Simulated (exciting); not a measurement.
# TbCd (Pm-3m) in exciting: reference runs

Reference runs on TbCd: the cell as given.

Everything below comes from runs of exciting (release sodium). Logs are shortened: lines on timing, memory, paths and dates and some standing lists are left out, and cuts for length are marked.

## (1) The structure

It takes space group Pm-3m (No. 221, cubic). Conventional cell: a = 3.734 Å, b = 3.734 Å, c = 3.734 Å, α = 90.00°, β = 90.00°, γ = 90.00°. Around Tb (site symmetry m-3m) lie 8 Cd at 3.23 Å. Around Cd (site symmetry m-3m) lie 8 Tb at 3.23 Å.

## (2) Single point, PBEsol, collinear spin, ferromagnetic start

The input, input.xml:

```xml
<input>
  <title>TbCd</title>
  <structure speciespath="./" tshift="false">
    <crystal scale="1">
      <basevect>7.056237349353 0.000000000000 0.000000000000</basevect>
      <basevect>0.000000000000 7.056237349353 0.000000000000</basevect>
      <basevect>0.000000000000 0.000000000000 7.056237349353</basevect>
    </crystal>
    <species speciesfile="Tb.xml" rmt="2.3">
      <atom coord="0.000000000000 0.000000000000 0.000000000000" bfcmt="0 0 -8"/>
    </species>
    <species speciesfile="Cd.xml" rmt="2.3">
      <atom coord="0.500000000000 0.500000000000 0.500000000000" bfcmt="0 0 0"/>
    </species>
  </structure>
  <groundstate do="fromscratch" ngridk="7 7 7" rgkmax="9.5" gmaxvr="14" lmaxapw="10" lmaxmat="10" lmaxvr="8" xctype="GGA_PBE_SOL" stype="Fermi Dirac" swidth="0.00183747" nempty="26" ValenceRelativity="iora*" epsengy="1e-05" epspot="1e-05" maxscl="90" tforce="true" outputlevel="normal">
    <spin reducebf="0.5"/>
  </groundstate>
</input>
```

Potentials or basis: all-electron LAPW+lo, shipped species files, valence relativity iora*.

Started as:

```console
$ OMP_NUM_THREADS=1 exciting_smp
```

INFO.OUT:

```text
================================================================================
EXCITING SODIUM started
All units are atomic (Hartree, Bohr, etc.)
================================================================================

********************************************************************************
* Ground-state run starting from atomic densities                              *
********************************************************************************

++++++++++++++++++++++++++++++++++++++++++++++++++++++++++++++++++++++++++++++++
+ Starting initialization                                                      +
++++++++++++++++++++++++++++++++++++++++++++++++++++++++++++++++++++++++++++++++

 Lattice vectors (cartesian) :
      7.0562373494      0.0000000000      0.0000000000
      0.0000000000      7.0562373494      0.0000000000
      0.0000000000      0.0000000000      7.0562373494

 Reciprocal lattice vectors (cartesian) :
      0.8904441554      0.0000000000      0.0000000000
      0.0000000000      0.8904441554      0.0000000000
      0.0000000000      0.0000000000      0.8904441554

 Unit cell volume                           :     351.3334836421
 Brillouin zone volume                      :       0.7060249734

 Species :    1 (Tb)
     parameters loaded from                 :    Tb.xml
     name                                   :    terbium
     nuclear charge                         :     -65.00000000
     electronic charge                      :      65.00000000
     atomic mass                            :  289703.17220000
     muffin-tin radius                      :       2.30000000
     # of radial points in muffin-tin       :     450

     atomic positions (lattice) :
       1 :   0.00000000  0.00000000  0.00000000

     magnetic fields (cartesian) :
       1 :   0.00000000  0.00000000 -8.00000000

 Species :    2 (Cd)
     parameters loaded from                 :    Cd.xml
     name                                   :    cadmium
     nuclear charge                         :     -48.00000000
     electronic charge                      :      48.00000000
     atomic mass                            :  204912.71750000
     muffin-tin radius                      :       2.30000000
     # of radial points in muffin-tin       :     400

     atomic positions (lattice) :
       1 :   0.50000000  0.50000000  0.50000000

     magnetic fields (cartesian) :
       1 :   0.00000000  0.00000000  0.00000000

 Total number of atoms per unit cell        :       2

 Spin treatment                             :    spin-polarised
 Global magnetic field (cartesian) :        0.00000000   0.00000000   0.00000000
 collinear magnetisation in z-direction

 Number of Bravais lattice symmetries       :      48
 Number of crystal symmetries               :      48

 k-point grid                               :       7    7    7
 Total number of k-points                   :      20
 k-point set is reduced with crystal symmetries

 R^MT_min * |G+k|_max (rgkmax)              :       9.50000000
 Species with R^MT_min                      :       1 (Tb)
 Maximum |G+k| for APW functions            :       4.13043478
 Maximum |G| for potential and density      :      14.00000000

 G-vector grid sizes                        :      32    32    32
 Total number of G-vectors                  :   16279

 Maximum angular momentum used for
     APW functions                          :      10
     computing H and O matrix elements      :      10
     potential and density                  :       8
     inner part of muffin-tin               :       2

 Total nuclear charge                       :    -113.00000000
 Total electronic charge                    :     113.00000000
 Total core charge                          :      76.00000000
 Total valence charge                       :      37.00000000

 Number of empty states                     :      26
 Total number of valence states             :      90

 Maximum Hamiltonian size                   :     469
 Maximum number of plane-waves              :     437
 Total number of local-orbitals             :      32

 Exchange-correlation type                  :      22
     PBEsol, Phys. Rev. Lett. 100, 136406 (2008)
     Generalised gradient approximation (GGA)

 Smearing scheme                            :    Fermi-Dirac
 Smearing width                             :       0.00183747

 Using multisecant Broyden potential mixing

++++++++++++++++++++++++++++++++++++++++++++++++++++++++++++++++++++++++++++++++
+ Ending initialization                                                        +
++++++++++++++++++++++++++++++++++++++++++++++++++++++++++++++++++++++++++++++++

********************************************************************************
* Groundstate module started                                                   *
********************************************************************************
 Output level for this task is set to normal

++++++++++++++++++++++++++++++++++++++++++++++++++++++++++++++++++++++++++++++++
+ Self-consistent loop started                                                 +
++++++++++++++++++++++++++++++++++++++++++++++++++++++++++++++++++++++++++++++++
 Density and potential initialised from atomic data

++++++++++++++++++++++++++++++++++++++++++++++++++++++++++++++++++++++++++++++++
+ SCF iteration number :    1                                                  +
++++++++++++++++++++++++++++++++++++++++++++++++++++++++++++++++++++++++++++++++
 Total energy                               :    -17173.70209885
 _______________________________________________________________
 Fermi energy                               :         0.35272892
 Kinetic energy                             :     18756.39021511
 Coulomb energy                             :    -35528.06360642
 Exchange energy                            :      -394.96853669
 Correlation energy                         :        -7.06017085
 No external B-field energy in total energy
[... 359 lines left out ...]
 RMS change in effective potential (target) :  0.804942E-03  ( 0.100000E-04)
 Absolute change in total energy   (target) :   10.8138      ( 0.100000E-04)
 Charge distance                   (target) :  0.303961E-02  ( 0.100000E-04)
 Abs. change in max-nonIBS-force   (target) :   0.00000      ( 0.500000E-04)

++++++++++++++++++++++++++++++++++++++++++++++++++++++++++++++++++++++++++++++++
[... 15 further cycles ...]
+ SCF iteration number :   26                                                  +
++++++++++++++++++++++++++++++++++++++++++++++++++++++++++++++++++++++++++++++++
 Total energy                               :    -17308.63970881
 _______________________________________________________________
 Fermi energy                               :         0.29542620
 Kinetic energy                             :     18675.55840414
 Coulomb energy                             :    -35578.61720596
 Exchange energy                            :      -398.47161146
 Correlation energy                         :        -7.10929553
 No external B-field energy in total energy
[... 364 lines left out ...]
 RMS change in effective potential (target) :  0.719516E-09  ( 0.100000E-04)
 Absolute change in total energy   (target) :  0.212003E-05  ( 0.100000E-04)
 Charge distance                   (target) :  0.668525E-09  ( 0.100000E-04)
 Abs. change in max-nonIBS-force   (target) :   0.00000      ( 0.500000E-04)

++++++++++++++++++++++++++++++++++++++++++++++++++++++++++++++++++++++++++++++++
| Convergency criteria checked for the last 2 iterations                       +
| Convergence targets achieved. Performing final SCF iteration                 +
++++++++++++++++++++++++++++++++++++++++++++++++++++++++++++++++++++++++++++++++
 Total energy                               :    -17308.63975310
 _______________________________________________________________
 Fermi energy                               :         0.29542619
 Kinetic energy                             :     18675.55837717
 Coulomb energy                             :    -35578.61722208
 Exchange energy                            :      -398.47161264
 Correlation energy                         :        -7.10929555
 No external B-field energy in total energy

 DOS at Fermi energy (states/Ha/cell)       :       270.39845133
[... 12 lines left out ...]
 Moments :
     interstitial                           :         0.28337281
     moment in muffin-tin spheres :
                  atom     1    Tb          :         5.71540587
                  atom     2    Cd          :         0.00090500
     total moment in muffin-tins            :         5.71631087
     total moment                           :         5.99968368

++++++++++++++++++++++++++++++++++++++++++++++++++++++++++++++++++++++++++++++++
+ Self-consistent loop stopped                                                 +
++++++++++++++++++++++++++++++++++++++++++++++++++++++++++++++++++++++++++++++++
 STATE.OUT is written

--------------------------------------------------------------------------------
- Writing atomic positions and forces                                          -
--------------------------------------------------------------------------------

 Atomic positions (lattice) :
 atom     1  Tb  :     0.00000000    0.00000000    0.00000000
 atom     2  Cd  :     0.50000000    0.50000000    0.50000000

 Total atomic forces including IBS (cartesian) :
 atom     1  Tb  :    -0.00000000    0.00000000    0.00000000
 atom     2  Cd  :     0.00000000    0.00000000    0.00000000

 Atomic force components including IBS (cartesian) :
 atom     1  Tb  :    -0.00000000    0.00000000    0.00000000   HF force
                 :     0.00000000    0.00000000   -0.00000000   core correction
                 :     0.00000000    0.00000000    0.00000000   IBS correction
 atom     2  Cd  :     0.00000000   -0.00000000   -0.00000000   HF force
                 :    -0.00000000    0.00000000    0.00000000   core correction
                 :    -0.00000000   -0.00000000    0.00000000   IBS correction

********************************************************************************
* Groundstate module stopped                                                   *
********************************************************************************

--------------------------------------------------------------------------------
- CAUTION! Warnings have been written in file WARNING.OUT !                    -
--------------------------------------------------------------------------------
================================================================================
| EXCITING SODIUM stopped                                                      =
================================================================================
```

Wall time 5.3 min (1 thread of Arm Neoverse V1, shared host); peak memory 0.18 GiB.

What came out:

| Property | Result |
| --- | --- |
| Free energy | -470992.1657 eV |
| Band gap on the k mesh | none (metal or under the smearing width) |
| Net moment | 6.00 μB per cell |
| Site moments | Tb +5.72; Cd +0.00 μB |
| All electrons inside the program's atomic spheres | Tb 62.06; Cd 46.04 (radii Tb 2.3, Cd 2.3 bohr) |

Caveat: the magnetic or orbital state may not be the lowest; the log's total energy holds no entropy term; the free energy is that total less TS from the occupations; spin-orbit coupling is left out, which moves the levels of the heavy elements; without U or exact exchange the f levels are misplaced, which can close gaps and shift moments and volumes. The state reached can hang on the start; a lower one may exist.
